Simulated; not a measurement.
# YRh2: one candidate structure, part 2 of 2

Aim: relax YRh2 from this start, AlB2 type (P6/mmm, No. 191), and see where it ends.

DFT PBE, scalar-relativistic, plane waves, PAW.

**4. Coarse relaxation (candidate A)**

Contents of input.yaml:

```yaml
crystal:
  lattice:
    - [4.3085542888, 0.0, 0.0]
    - [-2.1542771444, 3.7313174677, 0.0]
    - [0.0, 0.0, 3.6811184517]
  atoms:
    - { symbol: "Y", position: [0.0, 0.0, 0.0] }
    - { symbol: Rh, position: [0.3333333333, 0.6666666667, 0.5] }
    - { symbol: Rh, position: [0.6666666667, 0.3333333333, 0.5] }
basis:
  ecutwfc: 420
kpoints:
  mp_grid: { grid: [6, 6, 6] }
hamiltonian:
  xc: pbe
scf:
  occupations: { method: gaussian, width: 0.1 }
  lower_state_search: "off"
output:
  forces: true
  stress: true
  eigenvalues: true
relax:
  adjacent_minimum: "off"
  f_tol: 0.04
  max_steps: 70
  cell: { stress_tol: 0.4 }
```

Command:

```sh
$ dft run input.yaml --threads 1 --pin off --max-ram 2560MiB --backend cpu --events-out ev --progress --plain --runs-dir out
```

Output (excerpt; [...] marks lines left out):

```text
Warning: RAYON_NUM_THREADS=1 ignored (pool sized by the plan → 1); use --threads N
[...]
Pseudopotentials: kind: paw
Pseudopotential: Y, paw, valence charge 11, recommended cutoff 420 eV (normal), Y.paw
Pseudopotential: Rh, paw, valence charge 17, recommended cutoff 420 eV (normal), Rh.paw
Functional definition: PBE
[...]
Crystal: 3 atoms, lattice volume = 59.180 Å³
Basis set: ecut = 420 eV, 1171 PW (Γ), exchange–correlation on 60×60×50 points (8 copies of the dense FFT grid, shifted against one another)
Bands: 27, of which v1, the nominal top of the filled ones, is band 23 counted from 1 (22 counted from 0)
Symmetry: 24 space group operations
Space group: P6/mmm (ITA 191), of the structure as read, at distance tolerance 3.9e-5 Å
k-points: 28 of 216
[...]
SCF iter   1: F=—  HF=-16655.906449 eV  |F-HF|=—  |Δ(HF+E_count)|=         —  Δρ=2.20e-2  dr2=1.53e-1  ethr=1.77e-3  ⟨swp⟩=5.0  Hψ=2679  notcnv=0
[...]
--- Stress (GPa, compression-positive) ---
       -0.237392       0.000000       0.000000
        0.000000      -0.237392       0.000000
        0.000000       0.000000      -0.186768
  P = ⅓ Tr σ = -0.2205 GPa (-2.205 kbar)
--- Band table (eV; the first three rows and the last of 28) ---
[... band rows left out ...]
[...]
--- Relaxed structure (2 steps of the walk, 2 accepted, 1 SCFs on fresh bases) ---
  F+E_penalty+E_count = -16655.87265002 eV   max|allowed force component| = 7.401e-17 eV/Å   (the final SCF, on the basis selected at the relaxed cell)
  cell:  # Å, volume = 59.4849 Å³
    - [4.304090206866568, -5.678272969366531e-34, -1.7744603029270408e-35]
    - [-2.152045103433284, 3.727451459326267, -6.494975488783274e-36]
    - [-1.5160534427709874e-35, -1.5160534427709874e-35, 3.7077728425684144]
  atoms:
    - { symbol: Y, position: [-5.719405424728051e-35, -1.5054456555268953e-35, -6.434446986835036e-86] }
    - { symbol: Rh, position: [0.3333333333333333, 0.6666666666666666, 0.5] }
    - { symbol: Rh, position: [0.6666666666666666, 0.3333333333333333, 0.5] }
```

Wall time 6.2 s (1 thread of Intel Xeon Platinum 8488C (Sapphire Rapids), shared host); peak memory 0.42 GiB.

Step by step:

| step | E - E(step 1) (eV/cell) | largest force component (eV/Å) | pressure (GPa) | volume (Å³) |
| --- | --- | --- | --- | --- |
| 1 | 0.0000 | 0.0000 | 0.09 | 59.18 |
| 2 | -0.0005 | 0.0000 | -0.22 | 59.48 |
| 3 | -0.0006 | 0.0000 | -0.22 | 59.48 |

Step 1 is the start. Step 3 repeats the geometry before it on a plane-wave basis chosen anew for that cell, so its energy need not be comparable with the rows above.

|  | before | after | change |
| --- | --- | --- | --- |
| a (Å) | 4.309 | 4.304 | -0.1 % |
| b (Å) | 4.309 | 4.304 | -0.1 % |
| c (Å) | 3.681 | 3.708 | +0.7 % |
| volume (Å³/atom) | 19.73 | 19.83 | +0.5 % |
| shortest distance (Å) | 2.488 | 2.485 | -0.1 % |
| space group (0.01 Å) | P6/mmm | P6/mmm | same |

The run keeps the 24 symmetry operations of the start, so it could not have lowered the symmetry.

**5. Relaxing cell and atoms (candidate A)**

Contents of input.yaml:

```yaml
crystal:
  lattice:
    - [4.3040902069, 0.0, 0.0]
    - [-2.1520451034, 3.7274514593, 0.0]
    - [0.0, 0.0, 3.7077728426]
  atoms:
    - { symbol: "Y", position: [0.0, 0.0, 0.0] }
    - { symbol: Rh, position: [0.3333333333, 0.6666666667, 0.5] }
    - { symbol: Rh, position: [0.6666666667, 0.3333333333, 0.5] }
basis:
  ecutwfc: 420
kpoints:
  mp_grid: { grid: [12, 12, 12] }
hamiltonian:
  xc: pbe
scf:
  occupations: { method: gaussian, width: 0.1 }
output:
  forces: true
  stress: true
  eigenvalues: true
relax:
  adjacent_minimum: "off"
  f_tol: 0.01
  max_steps: 80
  cell: { stress_tol: 0.05 }
```

Command:

```sh
$ dft run input.yaml --threads 1 --pin off --max-ram 2560MiB --backend cpu --events-out ev --progress --plain --runs-dir out
```

Output:

```text
Warning: RAYON_NUM_THREADS=1 ignored (pool sized by the plan → 1); use --threads N
[... 9 set-up lines as earlier in the session ...]
Crystal: 3 atoms, lattice volume = 59.485 Å³
Basis set: ecut = 420 eV, 1171 PW (Γ), exchange–correlation on 60×60×50 points (8 copies of the dense FFT grid, shifted against one another)
Bands: 27, of which v1, the nominal top of the filled ones, is band 23 counted from 1 (22 counted from 0)
[... 2 set-up lines as earlier in the session ...]
k-points: 133 of 1728
[... 8 set-up lines as earlier in the session ...]
SCF iter   1: F=—  HF=-16655.910106 eV  |F-HF|=—  |Δ(HF+E_count)|=         —  Δρ=2.29e-2  dr2=1.50e-1  ethr=1.77e-3  ⟨swp⟩=5.1  Hψ=12726  notcnv=0
preconditioner: auto → Kerker (q_TF=auto, 2.604 Å⁻¹)  [metal: Δε(μ)=0.004 eV  Ē_g=8.770 eV  σ=0.100 eV  W_gap=0.02  n_scr=20 (ndim 8)  ℏωp=25.0 eV  f_vac=0.000  D(μ)=4.25/eV (n_scr^D=46)]
SCF iter   2: F=—  HF=-16655.880097 eV  |F-HF|=—  |Δ(HF+E_count)|=   3.00e-2  Δρ=8.70e-3  dr2=3.21e-2  ethr=3.33e-4  ⟨swp⟩=1.0  Hψ=4655  notcnv=0
SCF iter   3: F=—  HF=-16655.871343 eV  |F-HF|=—  |Δ(HF+E_count)|=   8.75e-3  Δρ=2.54e-3  dr2=2.03e-3  ethr=7.14e-5  ⟨swp⟩=2.7  Hψ=6417  notcnv=0
SCF iter   4: F=—  HF=-16655.871032 eV  |F-HF|=—  |Δ(HF+E_count)|=   3.11e-4  Δρ=1.23e-3  dr2=6.02e-4  ethr=4.52e-6  ⟨swp⟩=2.6  Hψ=5966  notcnv=0
SCF iter   5: F=—  HF=-16655.870856 eV  |F-HF|=—  |Δ(HF+E_count)|=   1.75e-4  Δρ=1.86e-4  dr2=1.94e-5  ethr=1.34e-6  ⟨swp⟩=2.7  Hψ=5682  notcnv=0
SCF iter   6: F=—  HF=-16655.870891 eV  |F-HF|=—  |Δ(HF+E_count)|=   3.48e-5  Δρ=5.70e-5  dr2=1.29e-6  ethr=4.31e-8  ⟨swp⟩=2.6  Hψ=5263  notcnv=0
SCF iter   7: F=—  HF=-16655.870891 eV  |F-HF|=—  |Δ(HF+E_count)|=   1.91e-8  Δρ=1.92e-5  dr2=1.11e-7  ethr=2.86e-9  ⟨swp⟩=2.3  Hψ=5200  notcnv=0
SCF iter   8: F=-16655.870891 eV  HF=-16655.870891 eV  |F-HF|=2.76e-9  |Δ(HF+E_count)|=   1.89e-8  Δρ=2.28e-6  dr2=4.88e-9  ethr=2.22e-10  ⟨swp⟩=4.1  Hψ=10998  notcnv=0
SCF 1 converged in 8 iterations: F = -16655.870891 eV  dr2 = 4.88e-9
relax step   1: F+E_penalty+E_count = -16655.87089123 eV  Δ(F+E_penalty+E_count) = +0.000e0 eV  max|allowed force component| = 7.401e-17 eV/Å  Δτ_max = 0.0000 Å  P = -0.230 GPa  Ω = 59.485 Å³  (8 SCF iters, dr2 threshold 1.00e-7 eV, accepted)
Crystal: 3 atoms, lattice volume = 58.886 Å³
Basis set: ecut = 420 eV, 1147 PW (Γ), exchange–correlation on 60×60×50 points (8 copies of the dense FFT grid, shifted against one another)
[... 2 set-up lines as earlier in the session ...]
iter 1 solved again at ethr=2.13e-5 eV; its pass at ethr=3.10e-3 eV (dr2=9.60e-3 eV) is discarded
SCF iter   1: F=—  HF=-16655.875266 eV  |F-HF|=—  |Δ(HF+E_count)|=         —  Δρ=3.21e-3  dr2=8.19e-3  ethr=2.13e-5  ⟨swp⟩=1.8  Hψ=17099  notcnv=0
preconditioner: auto → Kerker (q_TF=auto, 2.609 Å⁻¹)  [metal: Δε(μ)=0.005 eV  Ē_g=8.782 eV  σ=0.100 eV  W_gap=0.03  n_scr=20 (ndim 8)  ℏωp=25.1 eV  f_vac=0.000  D(μ)=4.64/eV (n_scr^D=46)]
SCF iter   2: F=—  HF=-16655.874338 eV  |F-HF|=—  |Δ(HF+E_count)|=   9.27e-4  Δρ=1.46e-3  dr2=1.72e-3  ethr=1.82e-5  ⟨swp⟩=1.0  Hψ=3595  notcnv=0
SCF iter   3: F=—  HF=-16655.874071 eV  |F-HF|=—  |Δ(HF+E_count)|=   2.68e-4  Δρ=3.58e-4  dr2=1.39e-4  ethr=3.83e-6  ⟨swp⟩=1.4  Hψ=3670  notcnv=0
SCF iter   4: F=—  HF=-16655.874052 eV  |F-HF|=—  |Δ(HF+E_count)|=   1.84e-5  Δρ=9.05e-5  dr2=5.73e-6  ethr=3.10e-7  ⟨swp⟩=2.1  Hψ=4209  notcnv=0
SCF iter   5: F=—  HF=-16655.874051 eV  |F-HF|=—  |Δ(HF+E_count)|=   1.24e-6  Δρ=2.67e-5  dr2=5.45e-7  ethr=1.27e-8  ⟨swp⟩=2.1  Hψ=5006  notcnv=0
SCF iter   6: F=-16655.874051 eV  HF=-16655.874051 eV  |F-HF|=6.58e-9  |Δ(HF+E_count)|=   7.08e-8  Δρ=5.50e-6  dr2=1.95e-8  ethr=6.67e-10  ⟨swp⟩=4.7  Hψ=12580  notcnv=0
SCF 2 converged in 6 iterations: F = -16655.874051 eV  dr2 = 1.95e-8
relax step   2: F+E_penalty+E_count = -16655.87405085 eV  Δ(F+E_penalty+E_count) = -3.160e-3 eV  max|allowed force component| = 2.313e-17 eV/Å  Δτ_max = 0.0000 Å  P = +0.424 GPa  Ω = 58.886 Å³  energy of the carried Pulay correction = +1.477e-4 eV  (6 SCF iters, dr2 threshold 3.00e-7 eV, accepted)
Crystal: 3 atoms, lattice volume = 58.910 Å³
Basis set: ecut = 420 eV, 1133 PW (Γ), exchange–correlation on 60×60×50 points (8 copies of the dense FFT grid, shifted against one another)
iter 1 solved again at ethr=1.21e-5 eV; its pass at ethr=3.10e-3 eV (dr2=5.44e-3 eV) is discarded
SCF iter   1: F=—  HF=-16655.876809 eV  |F-HF|=—  |Δ(HF+E_count)|=         —  Δρ=5.79e-3  dr2=4.94e-3  ethr=1.21e-5  ⟨swp⟩=2.0  Hψ=19004  notcnv=0
preconditioner: auto → Kerker (q_TF=auto, 2.609 Å⁻¹)  [metal: Δε(μ)=0.005 eV  Ē_g=8.735 eV  σ=0.100 eV  W_gap=0.03  n_scr=20 (ndim 8)  ℏωp=25.1 eV  f_vac=0.000  D(μ)=4.26/eV (n_scr^D=46)]
SCF iter   2: F=—  HF=-16655.876646 eV  |F-HF|=—  |Δ(HF+E_count)|=   1.63e-4  Δρ=3.08e-3  dr2=1.55e-3  ethr=1.10e-5  ⟨swp⟩=1.0  Hψ=3591  notcnv=0
SCF iter   3: F=—  HF=-16655.876674 eV  |F-HF|=—  |Δ(HF+E_count)|=   2.81e-5  Δρ=3.15e-4  dr2=3.63e-5  ethr=3.44e-6  ⟨swp⟩=1.2  Hψ=3786  notcnv=0
SCF iter   4: F=—  HF=-16655.876679 eV  |F-HF|=—  |Δ(HF+E_count)|=   4.92e-6  Δρ=6.55e-5  dr2=3.48e-6  ethr=8.07e-8  ⟨swp⟩=2.2  Hψ=4856  notcnv=0
SCF iter   5: F=—  HF=-16655.876680 eV  |F-HF|=—  |Δ(HF+E_count)|=   4.79e-7  Δρ=2.43e-5  dr2=5.87e-7  ethr=7.73e-9  ⟨swp⟩=2.7  Hψ=5767  notcnv=0
SCF iter   6: F=-16655.876680 eV  HF=-16655.876680 eV  |F-HF|=1.52e-8  |Δ(HF+E_count)|=   1.19e-7  Δρ=8.49e-6  dr2=2.90e-8  ethr=6.67e-10  ⟨swp⟩=4.1  Hψ=11441  notcnv=0
SCF 3 converged in 6 iterations: F = -16655.876680 eV  dr2 = 2.90e-8
relax step   3: F+E_penalty+E_count = -16655.87667965 eV  Δ(F+E_penalty+E_count) = -2.629e-3 eV  max|allowed force component| = 7.710e-17 eV/Å  Δτ_max = 0.0000 Å  P = -1.268 GPa  Ω = 58.910 Å³  energy of the carried Pulay correction = -1.247e-7 eV  (6 SCF iters, dr2 threshold 3.00e-7 eV, accepted)
[... from here on, the SCF cycles and remarks between the steps are left out ...]
relax step   4: F+E_penalty+E_count = -16655.90336451 eV  Δ(F+E_penalty+E_count) = -2.668e-2 eV  max|allowed force component| = 5.243e-17 eV/Å  Δτ_max = 0.0000 Å  P = -0.868 GPa  Ω = 57.430 Å³  energy of the carried Pulay correction = +2.780e-4 eV  (6 SCF iters, dr2 threshold 3.00e-7 eV, accepted)
relax step   5: F+E_penalty+E_count = -16655.89937281 eV  Δ(F+E_penalty+E_count) = +3.992e-3 eV  max|allowed force component| = 1.542e-16 eV/Å  Δτ_max = 0.0000 Å  P = +0.344 GPa  Ω = 55.692 Å³  energy of the carried Pulay correction = +6.774e-4 eV  (6 SCF iters, dr2 threshold 3.00e-7 eV, rejected (line search))
relax step   6: F+E_penalty+E_count = -16655.82221098 eV  Δ(F+E_penalty+E_count) = +8.115e-2 eV  max|allowed force component| = 7.401e-17 eV/Å  Δτ_max = 0.0000 Å  P = +8.607 GPa  Ω = 54.027 Å³  energy of the carried Pulay correction = +1.567e-3 eV  (9 SCF iters, rejected (line search))
relax step   7: F+E_penalty+E_count = -16655.90756849 eV  Δ(F+E_penalty+E_count) = -4.204e-3 eV  max|allowed force component| = 1.573e-16 eV/Å  Δτ_max = 0.0000 Å  P = -0.108 GPa  Ω = 56.866 Å³  energy of the carried Pulay correction = +4.373e-4 eV  (9 SCF iters, accepted)
relax step   8: F+E_penalty+E_count = -16655.90937436 eV  Δ(F+E_penalty+E_count) = -1.806e-3 eV  max|allowed force component| = 1.989e-16 eV/Å  Δτ_max = 0.0000 Å  P = +0.560 GPa  Ω = 55.981 Å³  energy of the carried Pulay correction = +6.454e-4 eV  (6 SCF iters, dr2 threshold 3.00e-7 eV, accepted)
relax step   9: F+E_penalty+E_count = -16655.91072045 eV  Δ(F+E_penalty+E_count) = -1.346e-3 eV  max|allowed force component| = 1.295e-16 eV/Å  Δτ_max = 0.0000 Å  P = +0.047 GPa  Ω = 56.402 Å³  energy of the carried Pulay correction = +5.306e-4 eV  (6 SCF iters, dr2 threshold 3.00e-7 eV, accepted)
relax step  10: F+E_penalty+E_count = -16655.91072286 eV  Δ(F+E_penalty+E_count) = -2.412e-6 eV  max|allowed force component| = 8.943e-17 eV/Å  Δτ_max = 0.0000 Å  P = +0.002 GPa  Ω = 56.407 Å³  energy of the carried Pulay correction = +5.259e-4 eV  (6 SCF iters, dr2 threshold 1.28e-8 eV, accepted)
Basis set: ecut = 420 eV, 1121 PW (Γ), exchange–correlation on 60×60×48 points (8 copies of the dense FFT grid, shifted against one another)
Initial wavefunctions: pseudopotential atomic-orbital guess (no wavefunctions were taken with the density)
iter 1 solved again at ethr=8.96e-8 eV; its pass at ethr=3.10e-3 eV (dr2=4.03e-5 eV) is discarded
SCF iter   1: F=—  HF=-16655.909751 eV  |F-HF|=—  |Δ(HF+E_count)|=         —  Δρ=5.41e-4  dr2=5.63e-6  ethr=8.96e-8  ⟨swp⟩=3.0  Hψ=22061  notcnv=0
SCF iter   2: F=—  HF=-16655.910059 eV  |F-HF|=—  |Δ(HF+E_count)|=   3.08e-4  Δρ=2.75e-4  dr2=1.38e-6  ethr=1.25e-8  ⟨swp⟩=1.0  Hψ=3591  notcnv=0
SCF iter   3: F=—  HF=-16655.910166 eV  |F-HF|=—  |Δ(HF+E_count)|=   1.07e-4  Δρ=1.19e-5  dr2=9.22e-9  ethr=3.07e-9  ⟨swp⟩=1.9  Hψ=4247  notcnv=0
SCF iter   4: F=—  HF=-16655.910166 eV  |F-HF|=—  |Δ(HF+E_count)|=   1.17e-7  Δρ=1.53e-6  dr2=6.55e-10  ethr=2.05e-11  ⟨swp⟩=2.0  Hψ=5791  notcnv=0
SCF iter   5: F=—  HF=-16655.910166 eV  |F-HF|=—  |Δ(HF+E_count)|=  3.17e-10  Δρ=4.46e-7  dr2=3.60e-11  ethr=1.46e-12  ⟨swp⟩=2.4  Hψ=5659  notcnv=0
SCF iter   6: F=-16655.910166 eV  HF=-16655.910166 eV  |F-HF|=3.64e-12  |Δ(HF+E_count)|=    0.00e0  Δρ=8.69e-8  dr2=1.63e-12  ethr=1.00e-12  ⟨swp⟩=5.0  Hψ=14420  notcnv=0
SCF 11 converged in 6 iterations: F = -16655.910166 eV  dr2 = 1.63e-12
relax step  11: F+E_penalty+E_count = -16655.91016602 eV  Δ(F+E_penalty+E_count) = +5.568e-4 eV  max|allowed force component| = 5.243e-17 eV/Å  Δτ_max = 0.0000 Å  P = -0.006 GPa  Ω = 56.407 Å³  stress off target by 1.04e-2 GPa  SCF on the basis re-selected at this cell (its energy is not comparable with the rows above)  (6 SCF iters)
basis re-selected at this cell: Δ(F+E_penalty+E_count) = +5.568e-4 eV, ΔP = -0.008 GPa vs the last step (what re-selecting the basis moved, of the pressure what is left beyond the Pulay correction that the steps carried, after the strain that the cell walked since its last selection, with what the two solves' SCF thresholds leave and, on support functions, any second-order correction that the steps lacked; it is no measure of the basis error at this ecutwfc). The dense FFT grid was sized anew with the basis: this SCF ran on 30×30×24 points, the steps before it on 30×30×25, so part of this shift can come from that change (see relax.cell in the input reference). This SCF's stress stands 1.04e-2 GPa from its target on what of the cell is left free (relax.cell.stress_tol is 5.00e-2 GPa) and its largest allowed force component is 5.24e-17 eV/Å (relax.f_tol is 1.00e-2 eV/Å): within both
SCF converged after 6 iterations
Free energy (F): -16655.910166 eV
Harris-Foulkes:  -16655.910166 eV  (|F-HF|=3.64e-12)
Internal energy: -16655.896797 eV  (E = F + TS)
E sigma→0 (E₀):  -16655.903482 eV
Entropy (-TS):   -0.013369 eV (-4.456 meV/atom)
Fermi energy:    15.873286 eV
--- Per-component energies (eV) ---
  E_band       = -408.460608
  E_kinetic    = 1454.275107
  E_local      = -4638.759873  (includes V_loc(G=0)·N_el)
  E_nonlocal   = 763.183801
  E_hartree    = 1684.077885
  E_xc         = -617.459460
  E_vxc        = -756.504867  (∫ρ·V_xc dr)
  E_paw        = -10001.153363  (= ΣΔE_a)
  E_vpaw       = -598.812286  (= ΣTr[D̂ρ^β])
  E_aug_tail   = 0.001756  (compensation charges beyond the density's cutoff)
  E_ewald      = -5300.062649
  E_smearing   = -0.013369  (= −TS)
  E_closure    = 0.000000  (closes the sum)
  Σ components = -16655.910166   (vs F -16655.910166, Δ=0.00e0)
--- Forces (eV/Å), atoms counted from 1 ---
  atom   1  Y      0.00000000    -0.00000000     0.00000000
  atom   2  Rh    -0.00000000     0.00000000    -0.00000000
  atom   3  Rh     0.00000000    -0.00000000     0.00000000
  max |Σ_I F_I| component: 9.25e-18 eV/Å
--- Stress (GPa, compression-positive) ---
       -0.004170       0.000000      -0.000000
        0.000000      -0.004170       0.000000
       -0.000000       0.000000      -0.010358
  P = ⅓ Tr σ = -0.0062 GPa (-0.062 kbar)
--- Band table (eV; the first three rows and the last of 133) ---
  k-point 0: bands = ["-62.0554", "-61.9532", "-30.2109", "-30.2109", "-29.8011", "-29.8011", "-29.7702", "-29.6747", "-26.0108", "-6.0249", "-6.0249", "-5.7834", "9.9710", "12.0854", "13.5761", "13.5761", "13.6490", "13.6490", "13.9451", "13.9451", "14.3203", "15.2242", "15.2242", "17.1960", "17.1960", "17.5461", "21.3147"]
  k-point 1: bands = ["-62.0553", "-61.9530", "-30.2106", "-30.2106", "-29.8009", "-29.8009", "-29.7735", "-29.6772", "-26.0062", "-6.0197", "-6.0197", "-5.8324", "10.0971", "12.1689", "13.4878", "13.4878", "13.5771", "13.5771", "13.8911", "13.8911", "14.4306", "15.2246", "15.2246", "17.4360", "17.4360", "17.6918", "21.1858"]
  k-point 2: bands = ["-62.0549", "-61.9527", "-30.2098", "-30.2098", "-29.8003", "-29.8003", "-29.7823", "-29.6842", "-25.9938", "-6.0056", "-6.0056", "-5.9638", "10.4533", "12.4038", "13.2121", "13.2121", "13.3897", "13.3897", "13.8429", "13.8429", "14.7472", "15.2181", "15.2181", "18.0493", "18.0493", "18.0932", "20.8992"]
  k-point 132: bands = ["-62.0023", "-62.0023", "-30.2562", "-30.0035", "-30.0035", "-29.7638", "-29.7638", "-29.7473", "-25.9459", "-6.4465", "-5.9791", "-5.9791", "12.0701", "12.1024", "12.8812", "12.8812", "13.5950", "13.5950", "14.4742", "14.4742", "15.6001", "16.5925", "16.5925", "16.8396", "17.3945", "17.3945", "18.6639"]
--- Relaxed structure (10 steps of the walk, 8 accepted, 1 SCFs on fresh bases) ---
  F+E_penalty+E_count = -16655.91016602 eV   max|allowed force component| = 5.243e-17 eV/Å   (the final SCF, on the basis selected at the relaxed cell)
  cell:  # Å, volume = 56.4075 Å³
    - [4.444891745080408, -2.9812025117277135e-11, -6.22368877141923e-18]
    - [-2.222445872514386, 3.849389168326284, 3.111844385673465e-18]
    - [-5.3614174188635564e-18, -4.882895376348185e-34, 3.296730758718995]
  atoms:
    - { symbol: Y, position: [9.839981143241218e-35, 4.0186854977690344e-35, 0.0] }
    - { symbol: Rh, position: [0.3333333333333333, 0.6666666666666666, 0.5] }
    - { symbol: Rh, position: [0.6666666666666667, 0.33333333333333326, 0.5] }
```

It took 90 s on 1 thread of Intel Xeon Platinum 8488C (Sapphire Rapids), shared host; peak memory 0.53 GiB.

Step by step:

```csv
step,energy from step 1 (eV/cell),largest force component (eV/Å),pressure (GPa),volume (Å³)
1,0.0000,0.0000,-0.23,59.48
2,-0.0032,0.0000,0.42,58.89
3,-0.0058,0.0000,-1.27,58.91
4,-0.0325,0.0000,-0.87,57.43
5,-0.0285,0.0000,0.34,55.69
6,0.0487,0.0000,8.61,54.03
7,-0.0367,0.0000,-0.11,56.87
8,-0.0385,0.0000,0.56,55.98
9,-0.0398,0.0000,0.05,56.40
10,-0.0398,0.0000,0.00,56.41
11,-0.0393,0.0000,-0.01,56.41
```

Step 1 is the start. Step 11 repeats the geometry before it on a plane-wave basis chosen anew for that cell, so its energy need not be comparable with the rows above. Steps 5, 6 were tried and not accepted.

|  | before | after | change |
| --- | --- | --- | --- |
| a (Å) | 4.304 | 4.445 | +3.3 % |
| b (Å) | 4.304 | 4.445 | +3.3 % |
| c (Å) | 3.708 | 3.297 | -11.1 % |
| volume (Å³/atom) | 19.83 | 18.80 | -5.2 % |
| shortest distance (Å) | 2.485 | 2.566 | +3.3 % |
| space group (0.01 Å) | P6/mmm | P6/mmm | same |

The run keeps the 24 symmetry operations of the start, so it could not have lowered the symmetry.

**6. Results**

This closing draws on all 2 parts.

Formation energies count from the elements, computed with the same settings in runs not shown here.

Rows marked E are candidates relaxed earlier by the same steps.

```
candidate                                                 start  space group at the end  atoms  volume (Å³/atom)  energy above the lowest (meV/atom)  gap on the mesh (eV)  formation energy (eV/atom)
       E1  structure reported for this formula (Fd-3m, No. 227)                   Fd-3m      6             17.91                                 0.0                  0.00                      -0.735
        A                           AlB2 type (P6/mmm, No. 191)                  P6/mmm      3             18.80                               249.5                  0.00                      -0.485
```

The lowest is E1, in Fd-3m; A follows 250 meV/atom higher. The ranking holds among these candidates alone. With -0.73 eV/atom the lowest lies under the elements, which doesn't yet make it stable against other compounds of them.
